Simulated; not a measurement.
## RbBa3, space group I4/mmm: an equation of state with a fit, step by step

With the program's Python interface.

Typed at the interpreter:
```pycon
>>> import dft as az
>>> from ase.eos import EquationOfState
>>> from ase.units import GPa
>>> import numpy as np
>>> vectors0 = np.array([
...     [-3.202505, 3.202505, 6.796472],
...     [3.202505, -3.202505, 6.796472],
...     [3.202505, 3.202505, -6.796472],
... ])
>>> sites = [
...     ("Rb", (0.0, 0.0, 0.0)),
...     ("Ba", (0.75, 0.25, 0.5)),
...     ("Ba", (0.25, 0.75, 0.5)),
...     ("Ba", (0.5, 0.5, 0.0)),
... ]
>>> def crystal_on(cell):
...     crystal = az.Crystal(lattice=az.Lattice.of(cell))
...     for symbol, position in sites:
...         crystal = crystal.atom(symbol, position)
...     return crystal
...
>>> # scale the volume, keep shape and fractions
>>> volumes, energies, pressures = [], [], []
>>> for scale in np.linspace(0.94, 1.06, 7):
...     cell = vectors0 * scale ** (1 / 3)
...     setup = (
...         crystal_on(cell).calculation()
...         .functional("pbesol")
...         .pseudopotentials("paw")
...         .basis(420)
...         .occupations("cold", width=1.0)
...         .scf(max_iterations=70)
...         .kpoints(5, 5, 5)  # sampling of the Brillouin zone
...         .stress()  # positive in compression
...     )
...     data = setup.run(threads=1).report
...     volumes.append(abs(np.linalg.det(cell)) / len(sites))
...     energies.append(data["free_energy_ev"] / len(sites))
...     pressures.append(np.trace(data["stress_gpa"]) / 3)
...     print(f"V = {volumes[-1]:8.4f} A^3/atom  F = {energies[-1]:.5f} eV/atom  P = {pressures[-1]:8.3f} GPa")
...
V =  65.5226 A^3/atom  F = -5201.16160 eV/atom  P =    0.039 GPa
V =  66.9167 A^3/atom  F = -5201.16132 eV/atom  P =   -0.100 GPa
V =  68.3108 A^3/atom  F = -5201.15989 eV/atom  P =   -0.228 GPa
V =  69.7049 A^3/atom  F = -5201.15739 eV/atom  P =   -0.346 GPa
V =  71.0990 A^3/atom  F = -5201.15389 eV/atom  P =   -0.455 GPa
V =  72.4931 A^3/atom  F = -5201.14949 eV/atom  P =   -0.556 GPa
V =  73.8872 A^3/atom  F = -5201.14425 eV/atom  P =   -0.648 GPa
>>> eos = EquationOfState(volumes, energies, eos="birchmurnaghan")
>>> v0, e0, bulk = eos.fit()
>>> print(f"V0 = {v0:.4f} A^3/atom, E0 = {e0:.5f} eV/atom, B = {bulk / GPa:.1f} GPa")
V0 = 65.9006 A^3/atom, E0 = -5201.16164 eV/atom, B = 6.7 GPa
```

What to keep in mind:
- The input holds a mistake (the smearing width is far too large), so what it prints is no property of RbBa3.
- Shape and fractional positions are held along the curve, so the bulk modulus is an upper value where they are free to relax, by a factor of two or more in layered or hydrogen-bonded cells.
- The mesh is modest for a metal, so energies can be off by several to tens of meV an atom and pressures by half a GPa or more; differences at equal mesh fare better.
- The free energy holds a sizeable smearing term, which stands for no physical temperature.
- Pressure is positive in compression.
- This cell is a computed structure, which may not be the phase found in nature.
- The whole script took 69 s on 1 thread of Arm Neoverse V2 (shared host), peak memory 0.64 GiB.
